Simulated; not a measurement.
# MnAu2 (I4/mmm): which electronic and magnetic state is lowest, part 4 of 4

Task: compare starts of the moments and shells of MnAu2 (I4/mmm) at a fixed cell.

DFT PBEsol, scalar-relativistic, plane waves, PAW. The steps go on from the part before.

**6. Small parallel starting moments**

The COD entry's cell or inner coordinates are ideal or old and differ from later refinements, so a difference from it is no clean test against experiment.

input.yaml reads:

```yaml
crystal:
  lattice:
    - [-1.6762198479, 1.6762198479, 4.3231106141]
    - [1.6762198479, -1.6762198479, 4.3231106141]
    - [1.6762198479, 1.6762198479, -4.3231106141]
  atoms:
    - { symbol: Mn, position: [0.0, 0.0, 0.0], spin: 0.5 }
    - { symbol: Au, position: [0.339324743, 0.339324743, 0.0] }
    - { symbol: Au, position: [0.660675257, 0.660675257, 0.0] }
basis:
  ecutwfc: 420
  ecutrho_ratio: 4
kpoints:
  mp_grid: { grid: [14, 14, 14] }
hamiltonian:
  xc: pbesol
scf:
  occupations: { method: gaussian, width: 0.05 }
output:
  forces: true
  stress: true
  eigenvalues: true
  populations: true
magnetization:
  spin_polarized: true
```

Started as:

```console
> dft run input.yaml --threads 4 --pin off --max-ram 9216MiB --backend cpu --events-out ev --progress --plain --runs-dir out
```

Standard output:

```text
Warning: RAYON_NUM_THREADS=4 ignored (pool sized by the plan → 4); use --threads N
basis.fft_grid_basis auto: the FFT boxes are laid along the combinations [[1, 0, 1], [0, 1, 1], [0, 0, 1]] of the cell's own vectors, 3.352, 3.352 and 4.930 Å long. The dense box has 24×24×36 points. Along the cell's own vectors, as sized, it would have 36×36×36, 2.25 times as many. Of the 16 symmetry operations that the crystal satisfies within crystal.symmetry.tolerance (time reversal apart; of a slab, those that keep its plane) the dense box along the cell's own vectors carries 16, and the one as laid loses 12 of those. basis.fft_grid_basis: typed keeps the cell's own vectors: state it where this run's energies or levels are differenced outside the engine with another run's, or held beside a run that keeps those vectors.
Engine: dft, x86_64-unknown-linux-gnu
Pseudopotentials: kind: paw
Pseudopotential: Mn, paw, valence charge 15, recommended cutoff 420 eV (normal), Mn.paw
Pseudopotential: Au, paw, valence charge 19, recommended cutoff 420 eV (normal), Au.paw
Functional definition: PBEsol
  exchange = pbesol_x
  correlation = pbesol_c
Crystal: 3 atoms, lattice volume = 48.587 Å³
Basis set: ecut = 420 eV, 947 PW (Γ), FFT grids on a1+a3, a2+a3, a3, exchange–correlation on 48×48×72 points (8 copies of the dense FFT grid, shifted against one another)
Bands: 33, of which v1, the nominal top of the filled ones, is band 27 counted from 1 (26 counted from 0)
Symmetry: 16 space group operations
Space group: I4/mmm (ITA 139), of the structure as read, at distance tolerance 3.6e-5 Å
Magnetic group: BNS 139.531 (UNI 1191), of the structure as read, at distance tolerance 3.6e-5 Å
k-points: 244 of 2744
Non-local potential: Mn, projectors of the file, l = 0: 3, l = 1: 2, l = 2: 3, l = 3: 1
Non-local potential: Au, projectors of the file, l = 0: 3, l = 1: 2, l = 2: 2, l = 3: 1
PAW form: soft (Blöchl's): semilocal exchange-correlation on the pseudo side does not see the compensation charge
PAW frozen core: Mn, regenerated for the run's functional, and the local potential with it (the file was generated under x = pbe(κ = 0.804, μ = 0.2195149727645171), c = pbe(β = 0.06672455060314922))
PAW frozen core: Au, regenerated for the run's functional, and the local potential with it (the file was generated under x = pbe(κ = 0.804, μ = 0.2195149727645171), c = pbe(β = 0.06672455060314922))
PAW one-centre angular grid: Mn, 590 points (default); XC on 64 Gauss nodes
PAW one-centre angular grid: Au, 590 points (default); XC on 64 Gauss nodes
Initial density: superposition of atomic densities (chi_scale 0.1, normalization cell, long waves kept (reshape's long-wave potential 0.00 eV rms))
Starting moments: Σ|m| = 0.5 μB on 1 of 3 sites
Initial wavefunctions: pseudopotential atomic-orbital guess
Functional: x = pbesol(κ = 0.804, μ = 0.12345679012345678), c = pbesol(β = 0.046)
SCF iter   1: F=—  HF=-29887.719076 eV  |F-HF|=—  |Δ(HF+E_count)|=         —  Δρ=2.31e-1 (↑2.31e-1 ↓1.28e-1)  dr2=3.81e1  dr2_m=1.01e1  M=3.365 μB ∫|m|=3.456 μB  β_m=0.30  ethr=3.10e-3  ⟨swp⟩=5.0  Hψ=53865  notcnv=0  defer=14
Mixer restart at iter 1: flushing history
preconditioner: auto → Kerker (q_TF=auto, 2.768 Å⁻¹)  [metal: Δε(μ)=0.004 eV  Ē_g=7.292 eV  σ=0.050 eV  W_gap=0.04  n_scr=14 (ndim 8)  ℏωp=28.7 eV  f_vac=0.000  D(μ)=1.77/eV (n_scr^D=10)]
spin=Collinear: Kerker preconditioning applied to the charge; magnetization (m = ρ↑ − ρ↓) channel mixes plain (no charge-response kernel on spin).
SCF iter   2: F=—  HF=-29885.407605 eV  |F-HF|=—  |Δ(HF+E_count)|=    2.31e0  Δρ=1.41e-1 (↑1.41e-1 ↓1.09e-1)  dr2=9.83e0  dr2_m=5.97e0  M=3.614 μB ∫|m|=3.749 μB  β_m=0.53  ethr=3.10e-3  ⟨swp⟩=3.0  Hψ=33453  notcnv=0  defer=827
SCF iter   3: F=—  HF=-29883.381460 eV  |F-HF|=—  |Δ(HF+E_count)|=    2.03e0  Δρ=5.71e-2 (↑5.71e-2 ↓2.61e-2)  dr2=1.22e0  dr2_m=7.25e-1  M=3.853 μB ∫|m|=4.077 μB  β_m=0.59  ethr=3.10e-3  ⟨swp⟩=3.0  Hψ=30235  notcnv=0  defer=786
SCF iter   4: F=—  HF=-29883.033351 eV  |F-HF|=—  |Δ(HF+E_count)|=   3.48e-1  Δρ=1.24e-2 (↑1.24e-2 ↓1.01e-2)  dr2=1.55e-1  dr2_m=2.85e-3  M=3.938 μB ∫|m|=4.183 μB  β_m=0.59  ethr=2.31e-3  ⟨swp⟩=2.7  Hψ=22968  notcnv=0  defer=739
SCF iter   5: F=—  HF=-29883.094996 eV  |F-HF|=—  |Δ(HF+E_count)|=   6.16e-2  Δρ=7.47e-3 (↑3.64e-3 ↓7.47e-3)  dr2=4.51e-2  dr2_m=2.58e-3  M=3.964 μB ∫|m|=4.209 μB  β_m=0.80  ethr=2.93e-4  ⟨swp⟩=2.2  Hψ=25035  notcnv=0  defer=721
SCF iter   6: F=—  HF=-29883.120064 eV  |F-HF|=—  |Δ(HF+E_count)|=   2.51e-2  Δρ=2.86e-3 (↑1.49e-3 ↓2.86e-3)  dr2=1.23e-2  dr2_m=2.50e-4  M=3.990 μB ∫|m|=4.233 μB  β_m=0.90  ethr=8.50e-5  ⟨swp⟩=2.6  Hψ=25422  notcnv=0  defer=721
SCF iter   7: F=—  HF=-29883.118786 eV  |F-HF|=—  |Δ(HF+E_count)|=   1.28e-3  Δρ=9.91e-4 (↑9.91e-4 ↓5.61e-4)  dr2=1.92e-4  dr2_m=2.22e-4  M=3.991 μB ∫|m|=4.235 μB  β_m=0.95  ethr=2.31e-5  ⟨swp⟩=2.0  Hψ=21381  notcnv=0  defer=720
SCF iter   8: F=—  HF=-29883.118732 eV  |F-HF|=—  |Δ(HF+E_count)|=   5.36e-5  Δρ=1.28e-4 (↑1.28e-4 ↓7.97e-5)  dr2=1.08e-5  dr2_m=3.10e-6  M=3.990 μB ∫|m|=4.235 μB  β_m=0.97  ethr=3.62e-7  ⟨swp⟩=2.1  Hψ=24822  notcnv=0  defer=720
SCF iter   9: F=—  HF=-29883.118733 eV  |F-HF|=—  |Δ(HF+E_count)|=   5.36e-7  Δρ=5.37e-5 (↑5.37e-5 ↓4.77e-5)  dr2=1.62e-6  dr2_m=8.82e-7  M=3.990 μB ∫|m|=4.235 μB  β_m=0.99  ethr=2.04e-8  ⟨swp⟩=2.0  Hψ=23125  notcnv=0  defer=720
SCF iter  10: F=—  HF=-29883.118732 eV  |F-HF|=—  |Δ(HF+E_count)|=   4.08e-7  Δρ=1.11e-5 (↑9.04e-6 ↓1.11e-5)  dr2=2.15e-7  dr2_m=8.66e-10  M=3.990 μB ∫|m|=4.235 μB  β_m=0.99  ethr=3.06e-9  ⟨swp⟩=2.0  Hψ=22706  notcnv=0  defer=720
SCF iter  11: F=—  HF=-29883.118732 eV  |F-HF|=—  |Δ(HF+E_count)|=   2.65e-8  Δρ=2.23e-6 (↑2.18e-6 ↓2.23e-6)  dr2=1.50e-8  dr2_m=5.79e-11  M=3.990 μB ∫|m|=4.235 μB  β_m=1.00  ethr=4.07e-10  ⟨swp⟩=2.3  Hψ=24699  notcnv=0  defer=720
SCF iter  12: F=-29883.118732 eV  HF=-29883.118732 eV  |F-HF|=3.09e-10  |Δ(HF+E_count)|=   1.61e-9  Δρ=8.40e-7 (↑3.51e-7 ↓8.40e-7)  dr2=5.32e-10  dr2_m=4.24e-11  M=3.990 μB ∫|m|=4.235 μB  ethr=2.84e-11  ⟨swp⟩=6.5  Hψ=58405  notcnv=0
SCF 1 converged in 12 iterations: F = -29883.118732 eV  dr2 = 5.32e-10
the search or the solves at the SCF's close seem to have found levels that the self-consistency loop had missed (the run counts 1). By its estimate they hold under 1e-12 electrons; where the run keeps them, the occupations were computed again with them
SCF converged after 12 iterations
Magnetization: 3.9897 μB (28.4949 up, 24.5051 down)
Absolute magnetization: 4.2386 μB (∫|ρ↑−ρ↓|, with the PAW one-centre terms)
Spin contamination: 0.1727 ħ² per cell (⟨S²⟩ above its minimum at these occupations)
Per-site moments (μB) at R_I (Å): [(3.818726012565924, 1.133391815765834), (0.060747705088318046, 1.1333918157658345), (0.06074770508831838, 1.133391815765834)]
Free energy (F): -29883.118732 eV
Harris-Foulkes:  -29883.118732 eV  (|F-HF|=3.09e-10)
Internal energy: -29883.117438 eV  (E = F + TS)
E sigma→0 (E₀):  -29883.118085 eV
Entropy (-TS):   -0.001295 eV (-0.432 meV/atom)
Fermi energy:    18.987320 eV
--- Per-component energies (eV) ---
  E_band       = -669.105318
  E_kinetic    = 1510.123975
  E_local      = -5318.871253  (includes V_loc(G=0)·N_el)
  E_nonlocal   = 402.021268
  E_hartree    = 2230.270448
  E_xc         = -565.493785
  E_vxc        = -693.574799  (∫ρ·V_xc dr)
  E_paw        = -20404.592723  (= ΣΔE_a)
  E_vpaw       = -1029.349134  (= ΣTr[D̂ρ^β])
  E_aug_tail   = 0.002756  (compensation charges beyond the density's cutoff)
  E_ewald      = -7737.366731
  E_core_change = 0.788608  (= ΣΔE_core)
  E_smearing   = -0.001295  (= −TS)
  E_closure    = 0.000000  (closes the sum)
  Σ components = -29883.118732   (vs F -29883.118732, Δ=0.00e0)
--- Forces (eV/Å), atoms counted from 1 ---
  atom   1  Mn    -0.00000000     0.00000000     0.00000000
  atom   2  Au     0.00000000    -0.00000000    -0.01431323
  atom   3  Au     0.00000000     0.00000000     0.01431323
  max |Σ_I F_I| component: 4.16e-17 eV/Å
--- Stress (GPa, compression-positive) ---
       -1.716597       0.000000       0.000000
        0.000000      -1.716597       0.000000
        0.000000       0.000000      -1.734651
  P = ⅓ Tr σ = -1.7226 GPa (-17.226 kbar)
--- Band table (eV; the first three rows and the last of 488) ---
  k-point 0 ↑: bands = ["-86.9184", "-86.9041", "-61.9789", "-38.4048", "-38.3183", "-38.3183", "-38.2481", "-38.2418", "-38.2418", "-30.8500", "-30.8500", "-30.8300", "9.2828", "12.9446", "13.0662", "13.8360", "13.8497", "13.8559", "14.5339", "14.5339", "14.7773", "14.7773", "16.0341", "16.0578", "16.5287", "16.5287", "16.9785", "17.3609", "21.2590", "21.5478", "28.2534", "28.2534", "28.4962"]
  k-point 1 ↑: bands = ["-86.9181", "-86.9043", "-61.9789", "-38.4046", "-38.3197", "-38.3179", "-38.2460", "-38.2458", "-38.2420", "-30.8508", "-30.8507", "-30.8298", "9.4484", "12.9900", "13.1254", "13.7270", "13.7732", "13.8908", "14.5102", "14.5278", "14.6428", "14.8993", "15.7323", "16.0690", "16.5386", "16.8834", "16.9608", "17.4573", "21.4395", "21.7307", "26.7349", "27.2916", "27.8228"]
  k-point 2 ↑: bands = ["-86.9173", "-86.9050", "-61.9786", "-38.4037", "-38.3236", "-38.3160", "-38.2573", "-38.2425", "-38.2410", "-30.8529", "-30.8524", "-30.8294", "9.9230", "13.1211", "13.2877", "13.3888", "13.6666", "13.9941", "14.2977", "14.4400", "14.5144", "15.1672", "15.6063", "16.1034", "16.5643", "16.9198", "17.2334", "17.5850", "21.9729", "22.2559", "25.0100", "25.7887", "26.6435"]
  k-point 243 ↓: bands = ["-86.8574", "-86.8502", "-57.8714", "-38.2683", "-38.2604", "-38.2604", "-38.2461", "-38.1670", "-38.1670", "-26.8094", "-26.8080", "-26.8080", "11.1953", "12.2246", "12.5164", "12.7176", "13.8373", "13.8373", "14.3619", "15.0275", "15.6698", "15.7729", "15.7729", "16.7084", "19.7729", "20.5200", "20.5200", "20.6526", "20.7395", "24.1818", "24.1818", "29.0552", "29.9291"]
--- Löwdin populations: 3 sites ---
  site symbol       q [e]    m [muB]
     0     Mn     14.5528     4.0095
     1     Au     18.8912     0.0437
     2     Au     18.8912     0.0437
  spilling = 0.012543 (of n_electrons = 53.000000)
```

Wall time 13 s (4 threads of Intel Xeon Platinum 8488C (Sapphire Rapids), shared host); peak memory 0.86 GiB.

In short: volume 16.196 Å³/atom, pressure -1.72 GPa, metallic, spin moments in the atoms' spheres Mn 3.82; Au 0.06 μB.


**7. The magnetic starts side by side**

Energies have the smearing extrapolated to zero.

| start | from the base state (meV/atom) | gap (eV) | pressure (GPa) | moments in spheres (μB) |
| --- | --- | --- | --- | --- |
| ferromagnetic | 0.0 | metal | -1.72 | Mn 3.82; Au 0.06 |
| no spin polarisation | 619.4 | metal | -12.89 | none |
| antiferromagnetic, doubled cell, propagation vector (0, 0, 1/2) | 61.0 | metal | -0.45 | Mn 3.86, -3.86 |
| antiferromagnetic, doubled cell, propagation vector (0, 1/2, 0) | 50.8 | metal | -0.75 | Mn 3.84, -3.84 |
| antiferromagnetic, doubled cell, propagation vector (1/2, 1/2, 1/2) | 35.0 | metal | -0.32 | Mn 3.89, -3.89; Au -0.06, 0.06 |
| small parallel starting moments | 0.0 | metal | -1.72 | Mn 3.82; Au 0.06 |

Propagation vectors are in units of the typed cell's reciprocal vectors.

**8. What came out**

This closing draws on all 4 parts.

```
             quantity                 value
lowest magnetic start         ferromagnetic
   next in this table  35.0 meV/atom higher
```

In words: The lowest state comes from the start «ferromagnetic», matched within 0.3 meV/atom by «small parallel starting moments»; the next lies 35.0 meV/atom higher. At this cell, forbidding spin polarisation costs 619 meV/atom. Only a few orders and starts were tried, so a lower state isn't excluded. Spin–orbit coupling is left out, though the cell holds Au; in elements this heavy it can shift levels and gaps by tenths of an eV.
